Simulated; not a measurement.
# Ba3Y: the cost of one run


### Step 1. The starting structure

The structure is tetragonal, space group I4/mmm (No. 139). Conventional cell: a = 5.912 Å, b = 5.912 Å, c = 11.868 Å, α = 90.00°, β = 90.00°, γ = 90.00°. Ba (site symmetry -4m2) has 8 Ba at 4.18 to 4.19 Å and 4 Y at 4.19 Å as nearest neighbours. Ba (site symmetry 4/mmm) is surrounded by 4 Y at 4.18 Å and 8 Ba at 4.19 Å. Y (site symmetry 4/mmm) has 12 Ba at 4.18 to 4.19 Å as nearest neighbours.

Structure file:

```
Ba Y
1.0
    -2.95599    2.95599    5.93380
     2.95599   -2.95599    5.93380
     2.95599    2.95599   -5.93380
Ba Y
3 1
Direct
  0.75000 0.25000 0.50000
  0.25000 0.75000 0.50000
  0.50000 0.50000 0.00000
  0.00000 0.00000 0.00000
```

The structure comes from the Materials Project (structure only).

### Step 2. Functional and cell changed: LDA

The change: strain xx, yy, zz, yz, xz, xy = +0.5, +0.5, +2.0, +0.0, +0.0, +0.0 %.

File input.yaml:

```yaml
crystal:
  lattice:
    - [-2.9720665638, 2.9720665638, 6.055086872]
    - [2.9720665638, -2.9720665638, 6.055086872]
    - [2.9720665638, 2.9720665638, -6.055086872]
  atoms:
    - { symbol: Ba, position: [0.75, 0.25, 0.5] }
    - { symbol: Ba, position: [0.25, 0.75, 0.5] }
    - { symbol: Ba, position: [0.5, 0.5, 0.0] }
    - { symbol: "Y", position: [0.0, 0.0, 0.0] }
basis:
  ecutwfc: 420
kpoints:
  mp_grid: { grid: [10, 10, 10] }
hamiltonian:
  xc: lda
scf:
  occupations: { method: gaussian, width: 0.1 }
output:
  forces: true
  stress: true
  eigenvalues: true
  populations: true
```

The run is started by

```
$ dft run input.yaml --threads 1 --pin off --max-ram 1331MiB --backend cpu --events-out ev --progress --plain --runs-dir out
```

What time and memory should one allow on 1 thread of an x86-64 CPU, shared host?

About 27 s, with a peak of 0.72 GiB.
